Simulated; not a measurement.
# C: element swaps in one structure, part 2 of 3

The structure type of C is kept and its elements are changed: C → Sn. Wanted are volume, gap and formation energy of each.

DFT r2SCAN, scalar-relativistic, plane waves, PAW. The steps go on from the part before.

## 4. Rough relaxation on the coarse mesh (Sn)

input.yaml

```yaml
crystal:
  lattice:
    - [1.8099236556, -3.1338300104, 0.0]
    - [1.8099236556, 3.1338300104, 0.0]
    - [0.0, 0.0, 10.486403684]
  atoms:
    - { symbol: Sn, position: [0.0833249879, 0.9166750121, 0.7499218063] }
    - { symbol: Sn, position: [0.5833249879, 0.4166750121, 0.2500781937] }
    - { symbol: Sn, position: [0.9166750121, 0.0833249879, 0.2500781937] }
    - { symbol: Sn, position: [0.4166750121, 0.5833249879, 0.7499218063] }
basis:
  ecutwfc: 500
kpoints:
  mp_grid: { grid: [6, 6, 2] }
hamiltonian:
  xc: r2scan
scf:
  occupations: { method: gaussian, width: 0.1 }
output:
  forces: true
  stress: true
  eigenvalues: true
relax:
  adjacent_minimum: "off"
  f_tol: 0.05
  max_steps: 60
  cell: { stress_tol: 0.5 }
```

On the command line:

```console
dft run input.yaml --threads 1 --pin off --max-ram 2560MiB --backend cpu --events-out ev --progress --plain --runs-dir out
```

Output:

```text
Warning: RAYON_NUM_THREADS=1 ignored (pool sized by the plan → 1); use --threads N
Engine: dft, aarch64-unknown-linux-gnu
Pseudopotentials: kind: paw
Pseudopotential: Sn, paw, valence charge 14, recommended cutoff 500 eV (meta_gga), Sn.paw
Functional definition: r2SCAN
  parameter k0 = 0.174
  parameter k1 = 0.065
  parameter a1 = 4.9479
  exchange = r2scan_x(k0 = k0, k1 = k1, a1 = a1)
  correlation = r2scan_c
Crystal: 4 atoms, lattice volume = 118.958 Å³
Basis set: ecut = 500 eV, 3051 PW (Γ), exchange–correlation on 108×108×320 points (64 copies of the dense FFT grid, shifted against one another)
Bands: 34, of which v1, the nominal top of the filled ones, is band 28 counted from 1 (27 counted from 0)
Symmetry: 8 space group operations
Space group: Cmme (ITA 67), of the structure as read, at distance tolerance 4.9e-5 Å
k-points: 26 of 72
Non-local potential: Sn, projectors of the file, l = 0: 2, l = 1: 2, l = 2: 2, l = 3: 2
PAW form: soft (Blöchl's): semilocal exchange-correlation on the pseudo side does not see the compensation charge
PAW frozen core: Sn, regenerated for the run's functional (the file was generated under x = pbe(κ = 0.804, μ = 0.2195149727645171), c = pbe(β = 0.06672455060314922))
PAW one-centre angular grid: Sn, 590 points (default); XC on 249 of its mesh's 2787 points in the sphere
Initial density: superposition of atomic densities (neutral atoms: chi_scale 0, normalization atom), corrected by the library's trained network
Initial wavefunctions: pseudopotential atomic-orbital guess
Functional: x = r2scan, c = r2scan; τ floored in thin density (d = 2e-4 eV/Å³)
SCF iter   1: F=—  HF=-24129.920110 eV  |F-HF|=—  |Δ(HF+E_count)|=         —  Δρ=3.43e-3  dr2=8.25e-3  dr2_τ=1.68e-1  ethr=1.77e-3  ⟨swp⟩=8.6  Hψ=4803  notcnv=0  defer=1
preconditioner: auto → LDOS  [insulator: Δε(μ)=0.109 eV  Ē_g=23.192 eV  σ=0.100 eV  W_gap=0.54  n_scr=38 (ndim 8)  ℏωp=25.5 eV  f_vac=0.276  D(μ)=0.32/eV (n_scr^D=2)  ε∞_Penn≈2.2  β→1.0]
SCF iter   2: F=—  HF=-24130.083725 eV  |F-HF|=—  |Δ(HF+E_count)|=   1.64e-1  Δρ=7.38e-4  dr2=4.58e-4  dr2_τ=1.70e-5  ethr=1.47e-5  ⟨swp⟩=3.0  Hψ=2002  notcnv=0  defer=44
SCF iter   3: F=—  HF=-24130.084268 eV  |F-HF|=—  |Δ(HF+E_count)|=   5.44e-4  Δρ=4.44e-4  dr2=2.02e-4  dr2_τ=1.88e-6  ethr=8.18e-7  ⟨swp⟩=2.0  Hψ=1565  notcnv=0  defer=44
SCF iter   4: F=—  HF=-24130.084158 eV  |F-HF|=—  |Δ(HF+E_count)|=   1.10e-4  Δρ=5.07e-5  dr2=2.62e-6  dr2_τ=7.14e-8  ethr=3.61e-7  ⟨swp⟩=2.0  Hψ=1565  notcnv=0  defer=44
SCF iter   5: F=—  HF=-24130.084157 eV  |F-HF|=—  |Δ(HF+E_count)|=   1.24e-6  Δρ=9.34e-6  dr2=2.02e-7  dr2_τ=4.96e-9  ethr=4.69e-9  ⟨swp⟩=2.0  Hψ=1565  notcnv=0  defer=44
SCF iter   6: F=—  HF=-24130.084157 eV  |F-HF|=—  |Δ(HF+E_count)|=   1.52e-7  Δρ=7.43e-6  dr2=3.33e-7  dr2_τ=3.90e-9  ethr=1.79e-10  ⟨swp⟩=11.6  Hψ=4622  notcnv=0
SCF iter   7: F=-24130.084157 eV  HF=-24130.084157 eV  |F-HF|=3.90e-9  |Δ(HF+E_count)|=   6.05e-8  Δρ=1.59e-6  dr2=5.03e-9  dr2_τ=1.87e-10  ethr=1.79e-10  ⟨swp⟩=3.2  Hψ=3374  notcnv=0
SCF 1 converged in 7 iterations: F = -24130.084157 eV  dr2 = 5.03e-9
relax step   1: F+E_penalty+E_count = -24130.08415693 eV  Δ(F+E_penalty+E_count) = +0.000e0 eV  max|allowed force component| = 1.130e-2 eV/Å  Δτ_max = 0.0000 Å  P = +99.755 GPa  Ω = 118.958 Å³  (7 SCF iters, dr2 threshold 1.00e-7 eV, accepted)
Crystal: 4 atoms, lattice volume = 130.803 Å³
Basis set: ecut = 500 eV, 3303 PW (Γ), exchange–correlation on 108×108×320 points (64 copies of the dense FFT grid, shifted against one another)
Initial density: handed on by an earlier stage of this run
Initial wavefunctions: those handed on with the density
iter 1 solved again at ethr=1.27e-4 eV; its pass at ethr=3.10e-3 eV (dr2=7.09e-2 eV) is discarded
SCF iter   1: F=—  HF=-24138.660486 eV  |F-HF|=—  |Δ(HF+E_count)|=         —  Δρ=5.68e-3  dr2=7.08e-2  dr2_τ=2.11e-1  ethr=1.27e-4  ⟨swp⟩=1.2  Hψ=5655  notcnv=0
preconditioner: auto → LDOS  [insulator: Δε(μ)=0.250 eV  Ē_g=22.350 eV  σ=0.100 eV  W_gap=0.67  n_scr=36 (ndim 8)  ℏωp=24.3 eV  f_vac=0.287  D(μ)=1.07/eV (n_scr^D=4)  ε∞_Penn≈2.2  β→1.0]
SCF iter   2: F=—  HF=-24138.966715 eV  |F-HF|=—  |Δ(HF+E_count)|=   3.06e-1  Δρ=1.76e-3  dr2=6.99e-3  dr2_τ=9.13e-5  ethr=1.26e-4  ⟨swp⟩=3.2  Hψ=1928  notcnv=0
SCF iter   3: F=—  HF=-24138.964575 eV  |F-HF|=—  |Δ(HF+E_count)|=   2.14e-3  Δρ=2.34e-4  dr2=4.51e-5  dr2_τ=2.27e-6  ethr=1.25e-5  ⟨swp⟩=2.0  Hψ=1252  notcnv=0
SCF iter   4: F=—  HF=-24138.964664 eV  |F-HF|=—  |Δ(HF+E_count)|=   8.95e-5  Δρ=1.17e-4  dr2=2.39e-5  dr2_τ=9.94e-7  ethr=8.06e-8  ⟨swp⟩=2.2  Hψ=1594  notcnv=0
SCF iter   5: F=—  HF=-24138.964655 eV  |F-HF|=—  |Δ(HF+E_count)|=   8.87e-6  Δρ=3.07e-5  dr2=1.59e-6  dr2_τ=9.51e-8  ethr=4.26e-8  ⟨swp⟩=2.0  Hψ=1583  notcnv=0
SCF iter   6: F=-24138.964655 eV  HF=-24138.964655 eV  |F-HF|=5.40e-8  |Δ(HF+E_count)|=   1.22e-7  Δρ=5.99e-6  dr2=8.33e-8  dr2_τ=1.75e-9  ethr=7.14e-10  ⟨swp⟩=9.8  Hψ=4553  notcnv=0
SCF 2 converged in 6 iterations: F = -24138.964655 eV  dr2 = 8.33e-8
relax step   2: F+E_penalty+E_count = -24138.96465502 eV  Δ(F+E_penalty+E_count) = -8.880e0 eV  max|allowed force component| = 3.696e-2 eV/Å  Δτ_max = 0.0001 Å  P = +62.585 GPa  Ω = 130.803 Å³  energy of the carried Pulay correction = -1.952e-3 eV  (6 SCF iters, dr2 threshold 4.00e-7 eV, accepted)
Crystal: 4 atoms, lattice volume = 143.027 Å³
Basis set: ecut = 500 eV, 3633 PW (Γ), exchange–correlation on 108×108×320 points (64 copies of the dense FFT grid, shifted against one another)
iter 1 solved again at ethr=6.06e-5 eV; its pass at ethr=3.10e-3 eV (dr2=3.39e-2 eV) is discarded
SCF iter   1: F=—  HF=-24144.479658 eV  |F-HF|=—  |Δ(HF+E_count)|=         —  Δρ=4.28e-3  dr2=3.38e-2  dr2_τ=1.61e-1  ethr=6.06e-5  ⟨swp⟩=1.2  Hψ=5711  notcnv=0
preconditioner: auto → LDOS  [metal: Δε(μ)=0.153 eV  Ē_g=21.714 eV  σ=0.100 eV  W_gap=0.49  n_scr=36 (ndim 8)  ℏωp=23.2 eV  f_vac=0.284  D(μ)=1.37/eV (n_scr^D=4)  β→1.0]
SCF iter   2: F=—  HF=-24144.763336 eV  |F-HF|=—  |Δ(HF+E_count)|=   2.84e-1  Δρ=1.69e-3  dr2=3.81e-3  dr2_τ=4.11e-5  ethr=6.03e-5  ⟨swp⟩=2.2  Hψ=1776  notcnv=0  defer=1
SCF iter   3: F=—  HF=-24144.763033 eV  |F-HF|=—  |Δ(HF+E_count)|=   3.03e-4  Δρ=4.40e-4  dr2=2.52e-4  dr2_τ=4.13e-6  ethr=6.81e-6  ⟨swp⟩=2.0  Hψ=1678  notcnv=0  defer=1
SCF iter   4: F=—  HF=-24144.763131 eV  |F-HF|=—  |Δ(HF+E_count)|=   9.85e-5  Δρ=2.09e-4  dr2=8.36e-5  dr2_τ=9.78e-7  ethr=4.49e-7  ⟨swp⟩=2.0  Hψ=1601  notcnv=0  defer=1
SCF iter   5: F=—  HF=-24144.763099 eV  |F-HF|=—  |Δ(HF+E_count)|=   3.29e-5  Δρ=3.06e-5  dr2=3.12e-6  dr2_τ=4.03e-8  ethr=1.49e-7  ⟨swp⟩=2.0  Hψ=1601  notcnv=0  defer=1
SCF iter   6: F=-24144.763100 eV  HF=-24144.763100 eV  |F-HF|=1.84e-7  |Δ(HF+E_count)|=   1.79e-6  Δρ=1.28e-5  dr2=3.05e-7  dr2_τ=1.54e-8  ethr=7.14e-10  ⟨swp⟩=9.8  Hψ=4498  notcnv=0
SCF 3 converged in 6 iterations: F = -24144.763100 eV  dr2 = 3.05e-7
relax step   3: F+E_penalty+E_count = -24144.76310021 eV  Δ(F+E_penalty+E_count) = -5.798e0 eV  max|allowed force component| = 4.438e-2 eV/Å  Δτ_max = 0.0001 Å  P = +38.729 GPa  Ω = 143.027 Å³  energy of the carried Pulay correction = -3.807e-3 eV  (6 SCF iters, dr2 threshold 4.00e-7 eV, accepted)
[... from here on, the SCF cycles and remarks between the steps are left out ...]
relax step   4: F+E_penalty+E_count = -24148.44549912 eV  Δ(F+E_penalty+E_count) = -3.682e0 eV  max|allowed force component| = 6.440e-3 eV/Å  Δτ_max = 0.0003 Å  P = +22.057 GPa  Ω = 155.947 Å³  energy of the carried Pulay correction = -5.615e-3 eV  (6 SCF iters, dr2 threshold 4.00e-7 eV, accepted)
relax step   5: F+E_penalty+E_count = -24150.52806324 eV  Δ(F+E_penalty+E_count) = -2.083e0 eV  max|allowed force component| = 3.857e-3 eV/Å  Δτ_max = 0.0003 Å  P = +11.278 GPa  Ω = 168.989 Å³  energy of the carried Pulay correction = -7.313e-3 eV  (6 SCF iters, dr2 threshold 4.00e-7 eV, accepted)
relax step   6: F+E_penalty+E_count = -24151.59081138 eV  Δ(F+E_penalty+E_count) = -1.063e0 eV  max|allowed force component| = 4.673e-3 eV/Å  Δτ_max = 0.0004 Å  P = +5.128 GPa  Ω = 181.133 Å³  energy of the carried Pulay correction = -8.843e-3 eV  (6 SCF iters, dr2 threshold 4.00e-7 eV, accepted)
relax step   7: F+E_penalty+E_count = -24151.96697259 eV  Δ(F+E_penalty+E_count) = -3.762e-1 eV  max|allowed force component| = 3.444e-2 eV/Å  Δτ_max = 0.1843 Å  P = +1.235 GPa  Ω = 182.803 Å³  energy of the carried Pulay correction = -9.420e-3 eV  (8 SCF iters, dr2 threshold 4.00e-7 eV, accepted)
relax step   8: F+E_penalty+E_count = -24152.04878873 eV  Δ(F+E_penalty+E_count) = -8.182e-2 eV  max|allowed force component| = 4.546e-2 eV/Å  Δτ_max = 0.0585 Å  P = -0.053 GPa  Ω = 177.634 Å³  energy of the carried Pulay correction = -9.193e-3 eV  (6 SCF iters, dr2 threshold 4.00e-7 eV, accepted)
relax step   9: F+E_penalty+E_count = -24152.10094033 eV  Δ(F+E_penalty+E_count) = -5.215e-2 eV  max|allowed force component| = 1.290e-2 eV/Å  Δτ_max = 0.0140 Å  P = -0.477 GPa  Ω = 169.727 Å³  energy of the carried Pulay correction = -8.605e-3 eV  (7 SCF iters, dr2 threshold 4.00e-7 eV, accepted)
relax step  10: F+E_penalty+E_count = -24152.18583645 eV  Δ(F+E_penalty+E_count) = -8.490e-2 eV  max|allowed force component| = 1.299e-1 eV/Å  Δτ_max = 0.0139 Å  P = -0.320 GPa  Ω = 160.553 Å³  energy of the carried Pulay correction = -7.798e-3 eV  (6 SCF iters, dr2 threshold 4.00e-7 eV, accepted)
relax step  11: F+E_penalty+E_count = -24152.38648660 eV  Δ(F+E_penalty+E_count) = -2.007e-1 eV  max|allowed force component| = 1.791e-1 eV/Å  Δτ_max = 0.0138 Å  P = -0.060 GPa  Ω = 151.680 Å³  energy of the carried Pulay correction = -6.962e-3 eV  (7 SCF iters, dr2 threshold 4.00e-7 eV, accepted)
relax step  12: F+E_penalty+E_count = -24152.59173448 eV  Δ(F+E_penalty+E_count) = -2.052e-1 eV  max|allowed force component| = 1.400e-1 eV/Å  Δτ_max = 0.0184 Å  P = +0.229 GPa  Ω = 143.143 Å³  energy of the carried Pulay correction = -6.104e-3 eV  (8 SCF iters, dr2 threshold 4.00e-7 eV, accepted)
relax step  13: F+E_penalty+E_count = -24152.81382934 eV  Δ(F+E_penalty+E_count) = -2.221e-1 eV  max|allowed force component| = 2.177e-1 eV/Å  Δτ_max = 0.0565 Å  P = +1.076 GPa  Ω = 134.882 Å³  energy of the carried Pulay correction = -5.221e-3 eV  (8 SCF iters, dr2 threshold 4.00e-7 eV, accepted)
relax step  14: F+E_penalty+E_count = -24152.84140077 eV  Δ(F+E_penalty+E_count) = -2.757e-2 eV  max|allowed force component| = 3.706e-1 eV/Å  Δτ_max = 0.0926 Å  P = +1.195 GPa  Ω = 129.682 Å³  energy of the carried Pulay correction = -4.727e-3 eV  (7 SCF iters, dr2 threshold 4.00e-7 eV, accepted)
relax step  15: F+E_penalty+E_count = -24152.74058778 eV  Δ(F+E_penalty+E_count) = +1.008e-1 eV  max|allowed force component| = 3.412e-1 eV/Å  Δτ_max = 0.1577 Å  P = -4.722 GPa  Ω = 138.495 Å³  energy of the carried Pulay correction = -5.983e-3 eV  (7 SCF iters, dr2 threshold 4.00e-7 eV, rejected (line search))
relax step  16: F+E_penalty+E_count = -24152.84301417 eV  Δ(F+E_penalty+E_count) = -1.613e-3 eV  max|allowed force component| = 6.120e-1 eV/Å  Δτ_max = 0.0921 Å  P = +0.659 GPa  Ω = 132.357 Å³  energy of the carried Pulay correction = -4.992e-3 eV  (9 SCF iters, accepted)
relax step  17: F+E_penalty+E_count = -24152.93542406 eV  Δ(F+E_penalty+E_count) = -9.241e-2 eV  max|allowed force component| = 2.356e-1 eV/Å  Δτ_max = 0.1000 Å  P = +0.331 GPa  Ω = 135.534 Å³  energy of the carried Pulay correction = -5.351e-3 eV  (8 SCF iters, dr2 threshold 4.00e-7 eV, accepted)
relax step  18: F+E_penalty+E_count = -24152.95466487 eV  Δ(F+E_penalty+E_count) = -1.924e-2 eV  max|allowed force component| = 1.273e-2 eV/Å  Δτ_max = 0.0982 Å  P = +0.236 GPa  Ω = 140.377 Å³  energy of the carried Pulay correction = -5.940e-3 eV  (9 SCF iters, dr2 threshold 4.00e-7 eV, accepted)
relax step  19: F+E_penalty+E_count = -24153.20123565 eV  Δ(F+E_penalty+E_count) = -2.466e-1 eV  max|allowed force component| = 2.896e-2 eV/Å  Δτ_max = 0.0000 Å  P = +2.476 GPa  Ω = 140.377 Å³  stress off target by 6.23e0 GPa  SCF on the basis re-selected at this cell (its energy is not comparable with the rows above)  (6 SCF iters)
relax step  20: F+E_penalty+E_count = -24153.31734280 eV  Δ(F+E_penalty+E_count) = -1.161e-1 eV  max|allowed force component| = 1.254e-1 eV/Å  Δτ_max = 0.0300 Å  P = +1.020 GPa  Ω = 143.427 Å³  energy of the carried Pulay correction = -7.647e-5 eV  (7 SCF iters, dr2 threshold 4.00e-7 eV, accepted)
relax step  21: F+E_penalty+E_count = -24153.33617402 eV  Δ(F+E_penalty+E_count) = -1.883e-2 eV  max|allowed force component| = 7.508e-2 eV/Å  Δτ_max = 0.0069 Å  P = -0.061 GPa  Ω = 146.065 Å³  energy of the carried Pulay correction = -1.560e-4 eV  (6 SCF iters, dr2 threshold 4.00e-7 eV, accepted)
relax step  22: F+E_penalty+E_count = -24153.33780002 eV  Δ(F+E_penalty+E_count) = -1.626e-3 eV  max|allowed force component| = 4.519e-2 eV/Å  Δτ_max = 0.0626 Å  P = -0.044 GPa  Ω = 142.642 Å³  energy of the carried Pulay correction = -6.257e-5 eV  (7 SCF iters, dr2 threshold 3.52e-7 eV, accepted)
iter 1 solved again at ethr=1.22e-7 eV; its pass at ethr=3.10e-3 eV (dr2=6.85e-5 eV) is discarded
SCF iter   1: F=—  HF=-24153.338019 eV  |F-HF|=—  |Δ(HF+E_count)|=         —  Δρ=2.21e-5  dr2=1.36e-7  dr2_τ=7.46e-7  ethr=1.22e-7  ⟨swp⟩=3.4  Hψ=6405  notcnv=0
preconditioner: auto → LDOS  [metal: Δε(μ)=0.087 eV  Ē_g=19.881 eV  σ=0.100 eV  W_gap=0.46  n_scr=32 (ndim 8)  ℏωp=23.3 eV  f_vac=0.078  D(μ)=0.79/eV (n_scr^D=2)  β→1.0]
SCF iter   2: F=—  HF=-24153.338051 eV  |F-HF|=—  |Δ(HF+E_count)|=   3.17e-5  Δρ=4.78e-6  dr2=6.63e-8  dr2_τ=1.52e-9  ethr=2.44e-10  ⟨swp⟩=2.5  Hψ=1646  notcnv=0
SCF iter   3: F=—  HF=-24153.338051 eV  |F-HF|=—  |Δ(HF+E_count)|=   1.19e-8  Δρ=2.63e-6  dr2=2.67e-8  dr2_τ=4.77e-10  ethr=1.18e-10  ⟨swp⟩=2.0  Hψ=1619  notcnv=0
SCF iter   4: F=-24153.338051 eV  HF=-24153.338051 eV  |F-HF|=2.55e-9  |Δ(HF+E_count)|=   4.89e-9  Δρ=1.08e-6  dr2=2.98e-9  dr2_τ=1.19e-11  ethr=7.14e-12  ⟨swp⟩=5.2  Hψ=3682  notcnv=0
SCF 23 converged in 4 iterations: F = -24153.338051 eV  dr2 = 2.98e-9
relax step  23: F+E_penalty+E_count = -24153.33805107 eV  Δ(F+E_penalty+E_count) = -2.511e-4 eV  max|allowed force component| = 4.513e-2 eV/Å  Δτ_max = 0.0000 Å  P = -0.042 GPa  Ω = 142.642 Å³  stress off target by 3.87e-1 GPa  SCF on the basis re-selected at this cell (its energy is not comparable with the rows above)  (4 SCF iters)
basis re-selected at this cell: Δ(F+E_penalty+E_count) = -2.511e-4 eV, ΔP = +0.002 GPa vs the last step (what re-selecting the basis moved, of the pressure what is left beyond the Pulay correction that the steps carried, after the strain that the cell walked since its last selection, with what the two solves' SCF thresholds leave and, on support functions, any second-order correction that the steps lacked; it is no measure of the basis error at this ecutwfc). This SCF's stress stands 3.87e-1 GPa from its target on what of the cell is left free (relax.cell.stress_tol is 5.00e-1 GPa) and its largest allowed force component is 4.51e-2 eV/Å (relax.f_tol is 5.00e-2 eV/Å): within both
SCF converged after 4 iterations
Free energy (F): -24153.338051 eV
Harris-Foulkes:  -24153.338051 eV  (|F-HF|=2.55e-9)
Internal energy: -24153.334092 eV  (E = F + TS)
E sigma→0 (E₀):  -24153.336072 eV
Entropy (-TS):   -0.003959 eV (-0.990 meV/atom)
Fermi energy:    7.080792 eV
--- Per-component energies (eV) ---
  E_band       = -560.000796
  E_kinetic    = 744.395420
  E_local      = -4861.470826  (includes V_loc(G=0)·N_el)
  E_nonlocal   = -130.857720
  E_hartree    = 2767.464269
  E_xc         = -1496.252248
  E_vxc        = -415.025272  (∫ρ·V_xc dr)
  E_paw        = -16638.989596  (= ΣΔE_a)
  E_vpaw       = -1458.723440  (= ΣTr[D̂ρ^β])
  E_aug_tail   = -0.000001  (compensation charges beyond the density's cutoff)
  E_vtau       = 26.751751  (kinetic-family band-sum trace: ∫τ·v_τ [+ j·A + Jᵃ·Aᵃ] dr)
  E_ewald      = -4540.564669
  E_core_change = 2.941279  (= ΣΔE_core)
  E_smearing   = -0.003959  (= −TS)
  E_closure    = 0.000000  (closes the sum)
  Σ components = -24153.338051   (vs F -24153.338051, Δ=0.00e0)
--- Forces (eV/Å), atoms counted from 1 ---
  atom   1  Sn     0.00000000    -0.04512598    -0.04333871
  atom   2  Sn     0.00000000    -0.04512598     0.04333871
  atom   3  Sn    -0.00000000     0.04512598     0.04333871
  atom   4  Sn    -0.00000000     0.04512598    -0.04333871
  max |Σ_I F_I| component: 1.39e-17 eV/Å
--- Stress (GPa, compression-positive) ---
       -0.072465       0.000000      -0.000000
        0.000000       0.332946      -0.000000
       -0.000000      -0.000000      -0.387370
  P = ⅓ Tr σ = -0.0423 GPa (-0.423 kbar)
--- Band table (eV; the first three rows and the last of 26) ---
  k-point 0: bands = ["-15.3002", "-15.2485", "-15.2020", "-15.1490", "-15.1163", "-15.0605", "-15.0517", "-15.0429", "-15.0403", "-15.0127", "-14.9891", "-14.9536", "-14.9524", "-14.9479", "-14.9447", "-14.8927", "-14.8789", "-14.8117", "-14.7878", "-14.7639", "-3.7431", "-1.4201", "2.8759", "3.3316", "4.3616", "5.7420", "6.1516", "6.3113", "7.0248", "8.7446", "9.4320", "9.5058", "10.2461", "11.4457"]
  k-point 1: bands = ["-15.2980", "-15.2491", "-15.2009", "-15.1457", "-15.1229", "-15.0603", "-15.0522", "-15.0441", "-15.0415", "-15.0100", "-14.9877", "-14.9574", "-14.9521", "-14.9472", "-14.9447", "-14.8932", "-14.8740", "-14.8111", "-14.7878", "-14.7670", "-3.5761", "-1.8894", "3.0219", "4.5408", "4.8168", "5.1199", "5.8803", "5.9544", "7.1313", "7.8096", "9.5261", "9.6867", "9.9731", "10.7889"]
  k-point 2: bands = ["-15.2975", "-15.2557", "-15.2021", "-15.1388", "-15.1146", "-15.0693", "-15.0473", "-15.0461", "-15.0270", "-15.0208", "-14.9782", "-14.9731", "-14.9600", "-14.9578", "-14.9364", "-14.8994", "-14.8752", "-14.8089", "-14.7743", "-14.7589", "-3.5289", "-1.2459", "1.6058", "3.4989", "4.0924", "5.5102", "5.9466", "6.4590", "8.0420", "8.0676", "9.6052", "10.2013", "10.4864", "11.4130"]
  k-point 25: bands = ["-15.2755", "-15.1964", "-15.1804", "-15.1615", "-15.1585", "-15.0733", "-15.0594", "-15.0438", "-15.0368", "-15.0334", "-14.9621", "-14.9423", "-14.9356", "-14.9333", "-14.9243", "-14.9196", "-14.8762", "-14.8333", "-14.7935", "-14.7910", "-1.8929", "0.0302", "0.2871", "0.6486", "3.2391", "4.6079", "4.7149", "5.2598", "6.5768", "9.2423", "9.2870", "10.6358", "12.4857", "13.4952"]
--- Relaxed structure (21 steps of the walk, 20 accepted, 2 SCFs on fresh bases) ---
  F+E_penalty+E_count = -24153.33805107 eV   max|allowed force component| = 4.513e-2 eV/Å   (the final SCF, on the basis selected at the relaxed cell)
  cell:  # Å, volume = 142.6416 Å³
    - [2.7627555737944025, -3.753771414336715, 0.0]
    - [2.7627555737944025, 3.753771414336715, 0.0]
    - [0.0, 0.0, 6.877109931925753]
  atoms:
    - { symbol: Sn, position: [0.05965857080625292, 0.9403414291937471, 0.7045288202453119] }
    - { symbol: Sn, position: [0.559658570806253, 0.44034142919374697, 0.2954711797546884] }
    - { symbol: Sn, position: [0.9403414291937471, 0.05965857080625292, 0.2954711797546884] }
    - { symbol: Sn, position: [0.44034142919374697, 0.559658570806253, 0.7045288202453119] }
```

Run time: 5.2 min. Hardware: 1 thread of Arm Neoverse V2, shared host; peak memory 0.74 GiB.

The steps of the relaxation:

```csv
step,E - E(step 1) (eV/cell),largest force component (eV/Å),pressure (GPa),volume (Å³)
1,0.0000,0.0113,99.75,118.96
2,-8.8805,0.0370,62.58,130.80
3,-14.6789,0.0444,38.73,143.03
4,-18.3613,0.0064,22.06,155.95
5,-20.4439,0.0039,11.28,168.99
6,-21.5067,0.0047,5.13,181.13
7,-21.8828,0.0344,1.24,182.80
8,-21.9646,0.0455,-0.05,177.63
9,-22.0168,0.0129,-0.48,169.73
10,-22.1017,0.1299,-0.32,160.55
11,-22.3023,0.1791,-0.06,151.68
12,-22.5076,0.1400,0.23,143.14
13,-22.7297,0.2177,1.08,134.88
14,-22.7572,0.3706,1.20,129.68
15,-22.6564,0.3412,-4.72,138.49
16,-22.7589,0.6120,0.66,132.36
17,-22.8513,0.2356,0.33,135.53
18,-22.8705,0.0127,0.24,140.38
19,-23.1171,0.0290,2.48,140.38
20,-23.2332,0.1254,1.02,143.43
21,-23.2520,0.0751,-0.06,146.06
22,-23.2536,0.0452,-0.04,142.64
23,-23.2539,0.0451,-0.04,142.64
```

Step 1 is the start. Steps 19, 23 each repeat the geometry before them on a plane-wave basis chosen anew, so the energy can jump there without any move. Step 15 was tried and not accepted.

Lengths and angles in the start's conventional setting:

|  | before | after | change |
| --- | --- | --- | --- |
| a (Å) | 3.620 | 5.526 | +52.6 % |
| b (Å) | 6.268 | 7.508 | +19.8 % |
| c (Å) | 10.486 | 6.877 | -34.4 % |
| volume (Å³/atom) | 29.74 | 35.66 | +19.9 % |
| shortest distance (Å) | 2.089 | 2.858 | +36.8 % |
| space group (0.01 Å) | Fmmm | Cmme | changed |

Forces and stress were held to the start's 8 operations: a distortion of lower symmetry was not tested.

(Continued in part 3 of 3.)
